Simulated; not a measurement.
# SnO2: interstitial B, part 3 of 4

Aim: put interstitial B into a supercell of SnO2 (Imma host), relax it, and see where its spin, its levels and any extra charge sit.

DFT PBE, scalar-relativistic, plane waves, PAW. The steps go on from the part before.

**5. Energy-resolved densities of the defect cell**

input.yaml reads:

```yaml
crystal:
  lattice:
    - [12.995588, 0.0, 0.0]
    - [0.0, 6.82894, 0.0]
    - [0.0, 0.0, 6.828042]
  atoms:
    - { symbol: Sn, position: [-0.0039120971, 0.7506566356, 0.2412429483] }
    - { symbol: Sn, position: [0.242335471, 0.2689151975, 0.7663862087] }
    - { symbol: Sn, position: [0.5063732643, 0.7653609404, 0.2497037844] }
    - { symbol: Sn, position: [0.7516372767, 0.2459715499, 0.750555044] }
    - { symbol: Sn, position: [-0.0039229286, 0.2492188707, 0.7585750538] }
    - { symbol: Sn, position: [0.2423650493, 0.7309935097, 0.2336636252] }
    - { symbol: Sn, position: [0.506373506, 0.2344931813, 0.7501854893] }
    - { symbol: Sn, position: [0.7516375983, 0.7538847185, 0.2493258659] }
    - { symbol: Sn, position: [0.119455223, 0.2500357037, 0.2653681129] }
    - { symbol: Sn, position: [0.6297423865, 0.2585375921, 0.2506846598] }
    - { symbol: Sn, position: [0.3835282796, 0.7334138275, 0.7688924367] }
    - { symbol: Sn, position: [0.8741970605, 0.7492473146, 0.745966696] }
    - { symbol: Sn, position: [0.3835151409, 0.2664605672, 0.2310682824] }
    - { symbol: Sn, position: [0.8741746049, 0.2506079493, 0.2538742011] }
    - { symbol: Sn, position: [0.1194994597, 0.7498659303, 0.7345523214] }
    - { symbol: Sn, position: [0.6297594813, 0.7412863931, 0.7491929723] }
    - { symbol: O, position: [0.1246966125, 0.2336494915, 0.9590718278] }
    - { symbol: O, position: [0.3697084067, 0.8122395316, 0.4616572808] }
    - { symbol: O, position: [0.6278067298, 0.256109239, 0.9452749246] }
    - { symbol: O, position: [0.875187549, 0.7496814695, 0.4413741578] }
    - { symbol: O, position: [0.2516639734, 0.4322539278, 0.2528907639] }
    - { symbol: O, position: [0.7523775116, 0.4486481138, 0.2540540703] }
    - { symbol: O, position: [-0.0016423931, 0.9451024889, 0.7414260477] }
    - { symbol: O, position: [0.503854993, 0.932061055, 0.7648485639] }
    - { symbol: O, position: [0.1219646325, 0.7354541787, 0.4321277969] }
    - { symbol: O, position: [0.374168421, 0.2471211451, 0.9323231239] }
    - { symbol: O, position: [0.6274455431, 0.7587378743, 0.4450931474] }
    - { symbol: O, position: [0.8734470121, 0.2460619231, 0.9486344166] }
    - { symbol: O, position: [0.256283067, 0.0381868215, 0.3122628092] }
    - { symbol: O, position: [0.7506722439, 0.0584470254, 0.2495931735] }
    - { symbol: O, position: [-0.0018962047, 0.5546010003, 0.7560552442] }
    - { symbol: O, position: [0.501184429, 0.5407783543, 0.7335928206] }
    - { symbol: O, position: [-0.0019344616, 0.4452949211, 0.2438729498] }
    - { symbol: O, position: [0.5011852219, 0.4590826182, 0.2663636353] }
    - { symbol: O, position: [0.2563328693, 0.9617300698, 0.6876858301] }
    - { symbol: O, position: [0.7506948318, 0.9414000834, 0.7502862717] }
    - { symbol: O, position: [-0.0016618052, 0.0547507826, 0.2584625841] }
    - { symbol: O, position: [0.5038615274, 0.0678019555, 0.2349786857] }
    - { symbol: O, position: [0.2516841949, 0.5676023694, 0.7467465312] }
    - { symbol: O, position: [0.7523928782, 0.5512108385, 0.7458075033] }
    - { symbol: O, position: [0.1247463768, 0.7662522596, 0.040845993] }
    - { symbol: O, position: [0.3697630592, 0.1876273505, 0.5381597704] }
    - { symbol: O, position: [0.6278111419, 0.7437668828, 0.054611523] }
    - { symbol: O, position: [0.8751861556, 0.2501510269, 0.5584833602] }
    - { symbol: O, position: [0.1219864745, 0.2644212855, 0.5677883532] }
    - { symbol: O, position: [0.3741760915, 0.7524916267, 0.0676134604] }
    - { symbol: O, position: [0.6274443241, 0.2411985913, 0.5547924195] }
    - { symbol: O, position: [0.8734362329, 0.7538071194, 0.0512200039] }
    - { symbol: B, position: [0.3130133552, -1.01077e-05, 0.4999421028] }
magnetization:
  spin_polarized: true
basis:
  ecutwfc: 420
  fft_grid_basis: typed
kpoints:
  mp_grid: { grid: [1, 2, 2] }
hamiltonian:
  xc: pbe
  pseudopotentials: { kind: paw }
scf:
  occupations: { method: gaussian, width: 0.05 }
  n_extra_bands: 18
output:
  forces: true
  stress: false
  eigenvalues: true
  bader: false
  write_density: false
  volumetric_format: npy
  populations: true
  band_densities:
    - { e_range: [-0.25, 0.25] }
    - { e_range: [-1.2, 0.0] }
    - { e_range: [0.0, 1.2] }
    - { e_range: [3.16, 3.68] }
  dos:
    e_range: [-30, 8]
    de: 0.02
    method: { smearing: { sigma: 0.03, scheme: gaussian } }
    projected: { site_lists: { B: [B], O: [O], Sn: [Sn] } }
checkpoint:
  read: start.run
  write: ck
  compress: false
  write_wavefunctions: false
  write_every: 100000
```

Run with:

```
$ dft run input.yaml --threads 4 --pin off --max-ram 10240MiB --backend cpu --events-out ev --progress --plain --runs-dir out
```

The log of the run, cut to the lines that bear on the results:

```text
Warning: checkpoint.read: spin seed differs: saved dd5d2f1f67a0…, current 4e2197ed297b…; the loaded state replaces the seed-built initial guess (but the starting_ns of a DFT+U solve that opens without the state's occupation matrices), so the run may converge into the producing seed's [...]
Warning: RAYON_NUM_THREADS=4 ignored (pool sized by the plan → 4); use --threads N
scf.n_extra_bands = 18 over 210 filled bands (N_el = 419.0): the run solves 228 bands
[...]
Pseudopotentials: kind: paw
Pseudopotential: Sn, paw, valence charge 14, recommended cutoff 420 eV (normal), Sn.paw
[...]
    44      O      6.7945     0.0000
    45      O      6.7945     0.0000
    46      O      6.7951     0.0000
    47      O      6.8000    -0.0000
    48      B      2.5082     0.0000
  spilling = 0.004890 (of n_electrons = 419.000000)
--- Band densities, each state counted as filled ---
  window                                       electrons  max residual (eV)  cut levels
  e_range: [-0.25, 0.25]             0.750000 + 0.750000             2.2e-6           0
  e_range: [-1.2, 0]                 1.250000 + 1.250000             2.0e-6           0
  e_range: [0, 1.2]                  5.250000 + 5.250000             2.5e-6           0
  e_range: [3.16, 3.68]              4.000000 + 4.000000             9.9e-7           0
```

Run time: 3 min. Hardware: 4 threads of Arm Neoverse V2, shared host; peak memory 4.9 GiB.

A state near the Fermi level.

- The state is spread through the supercell, as for a shallow or band-like state: about 30 % lies on the atoms within 3.2 Å of the site, which are 20 % of all atoms.
- Its character is Sn 5s (40 %), O 2p (35 %) and O 2s (15 %).
- The perfect supercell's gap is 0.6 eV at this level.

(Continued in part 4 of 4.)
